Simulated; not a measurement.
# C2H5BFN: a spread of methods and bases, part 2 of 2

Gaussian basis; the settings change from run to run. The steps go on from the part before.

### Step 6. r2SCAN0/x2c-TZVPPall

This run has atoms shaken by 0.15 Å, D4 dispersion.

in.yaml reads:

```yaml
crystal:
  periodic: [false, false, false]
  atoms:
    - {symbol: B, position_ang: [-0.346395, 0.111475, 1.645878]}
    - {symbol: C, position_ang: [0.336874, -0.128203, 0.293413]}
    - {symbol: N, position_ang: [1.642774, -0.529054, 0.431826]}
    - {symbol: C, position_ang: [-0.207331, 0.210646, -1.108111]}
    - {symbol: F, position_ang: [-1.359558, 1.067367, -0.709100]}
    - {symbol: H, position_ang: [-1.465582, -0.325638, 1.670396]}
    - {symbol: H, position_ang: [-0.066357, 0.880195, 2.230303]}
    - {symbol: H, position_ang: [1.866775, -0.728596, -0.643057]}
    - {symbol: H, position_ang: [-0.908494, -1.082347, -1.520136]}
    - {symbol: H, position_ang: [0.562174, 0.051680, -2.155001]}
basis:
  gaussian: {orbitals: x2c-TZVPPall}
hamiltonian: {xc: {name: r2SCAN0}, dispersion: d4}
output: {forces: true}
```

Command:

```
> dft run in.yaml --threads 2 --pin off --events-out ev --progress --plain --max-ram 4352MiB
```

The program printed, shortened:

```text
Functional definition: r2SCAN0
  name "r2SCAN0"
  cite "Bursch, Neugebauer, Ehlert & Grimme, J. Chem. Phys. 156, 134105 (2022) doi:10.1063/5.0086040"
  cite "Furness, Kaplan, Ning, Perdew & Sun, J. Phys. Chem. Lett. 11, 8208 (2020) doi:10.1021/acs.jpclett.0c02405"
  cite "Furness, Kaplan, Ning, Perdew & Sun, J. Phys. Chem. Lett. 11, 9248 (2020) doi:10.1021/acs.jpclett.0c03077"
  parent r2scan
[...]
1136 factors; their error is unknown
[...]
mean field -7034.61912248 eV, -258.5174845151 hartree, gradient 4.8e-5 eV, S^2 0.000000; 0 other end points of the search recorded, 0 dependent functions left out
[...]
reference -7034.61913246 eV, -258.5174848818 hartree; 19, 19 occupied and 206, 206 virtual orbitals, 1136 factors
Total energy: -7034.67112196 eV, -258.5193954607 hartree
Relativity: scalar
Atom 0 at    -0.346395     0.111475     1.645878 Å, force    -4.115939    -4.230816    -5.414966 eV/Å
Atom 1 at     0.336874    -0.128203     0.293413 Å, force     6.043619    -0.353846    -1.196516 eV/Å
Atom 2 at     1.642774    -0.529054     0.431826 Å, force    -4.294337     0.310090    -3.950735 eV/Å
Atom 3 at    -0.207331     0.210646    -1.108111 Å, force    -2.882734    -5.478353     0.327421 eV/Å
Atom 4 at    -1.359558     1.067367    -0.709100 Å, force     2.743187    -0.891922    -2.535496 eV/Å
Atom 5 at    -1.465582    -0.325638     1.670396 Å, force     0.384492    -0.405266     0.678241 eV/Å
Atom 6 at    -0.066357     0.880195     2.230303 Å, force     2.474831     4.858345     4.615010 eV/Å
Atom 7 at     1.866775    -0.728596    -0.643057 Å, force     0.394392     0.383563     2.860593 eV/Å
Atom 8 at    -0.908494    -1.082347    -1.520136 Å, force     1.696297     3.600036     1.364699 eV/Å
Atom 9 at     0.562174     0.051680    -2.155001 Å, force    -2.443808     2.208170     3.251750 eV/Å
Dipole moment:     0.020152    -0.122738    -0.384174 e Å
```

Wall time 9 s (2 threads of Arm Neoverse V1, shared host); peak memory 0.52 GiB.

Largest force 8.010 eV/Å, dipole 1.94 D.

### Step 7. RPA/cc-pVTZ-DK

in.yaml reads:

```yaml
crystal:
  periodic: [false, false, false]
  atoms:
    - {symbol: B, position_ang: [-0.368681, 0.183117, 1.525960]}
    - {symbol: C, position_ang: [0.386362, -0.046084, 0.173932]}
    - {symbol: N, position_ang: [1.586161, -0.456551, 0.287914]}
    - {symbol: C, position_ang: [-0.353736, 0.058912, -1.128001]}
    - {symbol: F, position_ang: [-1.387774, 0.969121, -1.004588]}
    - {symbol: H, position_ang: [-1.371425, -0.431478, 1.740313]}
    - {symbol: H, position_ang: [0.084239, 0.913770, 2.350037]}
    - {symbol: H, position_ang: [1.992280, -0.722818, -0.614919]}
    - {symbol: H, position_ang: [-0.790369, -0.910839, -1.392423]}
    - {symbol: H, position_ang: [0.306044, 0.391550, -1.935324]}
basis:
  gaussian: {orbitals: cc-pVTZ-DK}
hamiltonian: {xc: {name: PBE}}
correlation: {method: rpa}
```

The command is unchanged.

The program printed, shortened:

```text
Functional definition: PBE
  name "PBE"
  cite "Perdew, Burke & Ernzerhof, Phys. Rev. Lett. 77, 3865 (1996) doi:10.1103/PhysRevLett.77.3865"
  parent pbe
[...]
1283 factors; integrals over basis functions are off by at most 9.2e-4 eV
[...]
mean field -7035.26223144 eV, -258.5411183336 hartree, gradient 4.6e-6 eV, S^2 0.000000; 0 other end points of the search recorded, 0 dependent functions left out
5 core orbitals not correlated: weight in the atoms' cores, before any rotation towards them, 1.000 or more for the frozen orbitals, at most 0.000 for the correlated occupied ones
reference -7003.06556952 eV, -257.3579128315 hartree; 14, 14 occupied and 201, 201 virtual orbitals, 1283 factors
Total energy: -7041.55711036 eV, -258.7724508670 hartree
Relativity: scalar
```

It took 7 s on 2 threads of Arm Neoverse V1, shared host; peak memory 0.46 GiB.

### Step 8. B3LYP5/6-31G*

in.yaml: that of step 7 with these lines changed.

```diff
@@ -14,4 +14,4 @@
 basis:
-  gaussian: {orbitals: cc-pVTZ-DK}
-hamiltonian: {xc: {name: PBE}}
-correlation: {method: rpa}
+  gaussian: {orbitals: "6-31G*"}
+hamiltonian: {xc: {name: B3LYP5}}
+output: {forces: true}
```

The command is unchanged.

The program printed, shortened:

```text
Functional definition: B3LYP5
  name "B3LYP5"
  cite "Stephens, Devlin, Chabalowski & Frisch, J. Phys. Chem. 98, 11623 (1994) doi:10.1021/j100096a001"
  cite "Becke, Phys. Rev. A 38, 3098 (1988) doi:10.1103/PhysRevA.38.3098"
  cite "Lee, Yang & Parr, Phys. Rev. B 37, 785 (1988) doi:10.1103/PhysRevB.37.785"
  cite "Vosko, Wilk & Nusair, Can. J. Phys. 58, 1200 (1980) doi:10.1139/p80-159"
[...]
853 factors; integrals over basis functions are off by at most 8.7e-4 eV
[...]
mean field -7033.10807284 eV, -258.4619544650 hartree, gradient 6.5e-5 eV, S^2 0.000000; 0 other end points of the search recorded, 0 dependent functions left out
[...]
reference -7033.10827050 eV, -258.4619617290 hartree; 19, 19 occupied and 66, 66 virtual orbitals, 853 factors
Total energy: -7033.10827050 eV, -258.4619617290 hartree
Atom 0 at    -0.368681     0.183117     1.525960 Å, force    -0.098816     0.058594     0.049069 eV/Å
Atom 1 at     0.386362    -0.046084     0.173932 Å, force    -0.363582     0.131470     0.069997 eV/Å
Atom 2 at     1.586161    -0.456551     0.287914 Å, force     0.611435    -0.156619     0.358800 eV/Å
Atom 3 at    -0.353736     0.058912    -1.128001 Å, force    -0.014836    -0.093960    -0.218990 eV/Å
Atom 4 at    -1.387774     0.969121    -1.004588 Å, force    -0.325172     0.277886     0.106305 eV/Å
Atom 5 at    -1.371425    -0.431478     1.740313 Å, force    -0.009739     0.009418     0.030659 eV/Å
Atom 6 at     0.084239     0.913770     2.350037 Å, force    -0.012676    -0.006507     0.041949 eV/Å
Atom 7 at     1.992280    -0.722818    -0.614919 Å, force     0.118013    -0.076250    -0.246269 eV/Å
Atom 8 at    -0.790369    -0.910839    -1.392423 Å, force    -0.002018    -0.120295    -0.073132 eV/Å
Atom 9 at     0.306044     0.391550    -1.935324 Å, force     0.097390    -0.023737    -0.118388 eV/Å
Dipole moment:    -0.009195    -0.171556    -0.389170 e Å
```

Run time: 1.9 s. Hardware: 2 threads of Arm Neoverse V1, shared host; peak memory 0.43 GiB.

Largest force 0.726 eV/Å, dipole 2.04 D.

### Step 9. wB97/6-31++G**

This run has unrestricted orbitals.

in.yaml: that of step 8 with these lines changed.

```diff
@@ -14,4 +14,4 @@
 basis:
-  gaussian: {orbitals: "6-31G*"}
-hamiltonian: {xc: {name: B3LYP5}}
-output: {forces: true}
+  gaussian: {orbitals: "6-31++G**"}
+magnetization: {spin_polarized: true, initial_magnetization: 0}
+hamiltonian: {xc: {name: wB97}}
```

Same command.

The program printed, shortened:

```text
Functional definition: wB97
  name "wB97"
  cite "Chai & Head-Gordon, J. Chem. Phys. 128, 084106 (2008) doi:10.1063/1.2834918"
  cite "Becke, J. Chem. Phys. 107, 8554 (1997) doi:10.1063/1.475007"
[...]
  # The coefficients of nought are those of the uniform gas.
[...]
      + integral(e_c_pw_opposite_spin*poly(b97_u_opposite, 1, cos1, cos2, cos3, cos4))
1221 factors; their error is unknown
448 factors; integrals over basis functions are off by at most 2.0e-5 eV
[...]
mean field -7036.23368362 eV, -258.5768185424 hartree, gradient 5.9e-5 eV, S^2 0.000000; 0 other end points of the search recorded, 0 dependent functions left out
reference -7036.23366123 eV, -258.5768177199 hartree; 19, 19 occupied and 106, 106 virtual orbitals, 1221 factors
Total energy: -7036.23366123 eV, -258.5768177199 hartree
```

Wall time 11 s (2 threads of Arm Neoverse V1, shared host); peak memory 0.43 GiB.

⟨S²⟩ 0.000.

### Step 10. PBEsol/cc-pVTZ

This run has D4 dispersion.

in.yaml: that of step 9 with these lines changed.

```diff
@@ -14,4 +14,4 @@
 basis:
-  gaussian: {orbitals: "6-31++G**"}
-magnetization: {spin_polarized: true, initial_magnetization: 0}
-hamiltonian: {xc: {name: wB97}}
+  gaussian: {orbitals: cc-pVTZ}
+hamiltonian: {xc: {name: PBEsol}, dispersion: d4}
+output: {forces: true}
```

Same command.

The program printed, shortened:

```text
Functional definition: PBEsol
  name "PBEsol"
  cite "Perdew et al., Phys. Rev. Lett. 100, 136406 (2008) doi:10.1103/PhysRevLett.100.136406"
  cite "Perdew, Burke & Ernzerhof, Phys. Rev. Lett. 77, 3865 (1996) doi:10.1103/PhysRevLett.77.3865"
  parent pbesol
[...]
1161 factors; their error is unknown
[...]
mean field -7004.53917828 eV, -257.4120669546 hartree, gradient 7.9e-6 eV, S^2 0.000000; 0 other end points of the search recorded, 0 dependent functions left out
[...]
reference -7004.53921595 eV, -257.4120683389 hartree; 19, 19 occupied and 201, 201 virtual orbitals, 1161 factors
Total energy: -7004.59265881 eV, -257.4140323279 hartree
Atom 0 at    -0.368681     0.183117     1.525960 Å, force     0.133194    -0.033711    -0.267774 eV/Å
Atom 1 at     0.386362    -0.046084     0.173932 Å, force    -0.616036     0.192126    -0.122320 eV/Å
Atom 2 at     1.586161    -0.456551     0.287914 Å, force     0.495358    -0.045498     0.593762 eV/Å
Atom 3 at    -0.353736     0.058912    -1.128001 Å, force     0.024186     0.103665     0.303611 eV/Å
Atom 4 at    -1.387774     0.969121    -1.004588 Å, force    -0.276242     0.225254     0.045555 eV/Å
Atom 5 at    -1.371425    -0.431478     1.740313 Å, force    -0.199944    -0.133436     0.052586 eV/Å
Atom 6 at     0.084239     0.913770     2.350037 Å, force     0.102514     0.140219     0.173924 eV/Å
Atom 7 at     1.992280    -0.722818    -0.614919 Å, force     0.184116    -0.177171    -0.422178 eV/Å
Atom 8 at    -0.790369    -0.910839    -1.392423 Å, force    -0.108350    -0.350401    -0.090528 eV/Å
Atom 9 at     0.306044     0.391550    -1.935324 Å, force     0.261205     0.078953    -0.266639 eV/Å
Dipole moment:    -0.001475    -0.168725    -0.382589 e Å
```

It took 3.4 s on 2 threads of Arm Neoverse V1, shared host; peak memory 0.43 GiB.

Largest force 0.775 eV/Å, dipole 2.01 D.

### Step 11. The runs in one table

| level | charge | multiplicity | geometry | functions | energy (eV) | time |
| --- | --- | --- | --- | --- | --- | --- |
| CAM-B3LYP/aug-pcseg-2 | 0 | 1 | shaken | 345 | -7028.384 | 76 s |
| SPW92/def2-TZVPP | 0 | 1 | shaken | 225 | -6982.063 | 2.4 s |
| SPW92/aug-cc-pVTZ | 0 | 1 | relaxed | 345 | -6982.272 | 5.5 s |
| SPW92/def2-TZVPP | 0 | 1 | relaxed | 225 | -6982.370 | 2 s |
| r2SCAN0/x2c-TZVPPall | 0 | 1 | shaken | 225 | -7034.671 | 9 s |
| RPA/cc-pVTZ-DK | 0 | 1 | relaxed | 220 | -7041.557 | 7 s |
| B3LYP5/6-31G* | 0 | 1 | relaxed | 85 | -7033.108 | 1.9 s |
| wB97/6-31++G** | 0 | 1 | relaxed | 125 | -7036.234 | 11 s |
| PBEsol/cc-pVTZ | 0 | 1 | relaxed | 220 | -7004.593 | 3.4 s |

### Step 12. Summary of results

This closing draws on all 2 parts.

| quantity | value |
| --- | --- |
| runs | 9 |
| quickest | B3LYP5/6-31G*, 1.9 s |
| slowest | CAM-B3LYP/aug-pcseg-2, 76 s |
| spread of total energies, same state and geometry | 59.3 eV |
| dipole, same state and geometry | 2.00 to 2.05 D |

In words: Run time spans a factor of 40, from B3LYP5/6-31G* to CAM-B3LYP/aug-pcseg-2. The jobs differ in tasks and options as well as level. The totals spread over 59 eV; they can't be compared across methods or bases. At the PBE0-D4/def2-TZVP geometry and in the same state, runs without warnings or point charges leave forces up to 0.77 eV/Å (PBEsol/cc-pVTZ), against 25.0 eV/Å where the atoms were moved. At that geometry and state the dipole changes by 2 % between the lowest and highest value.
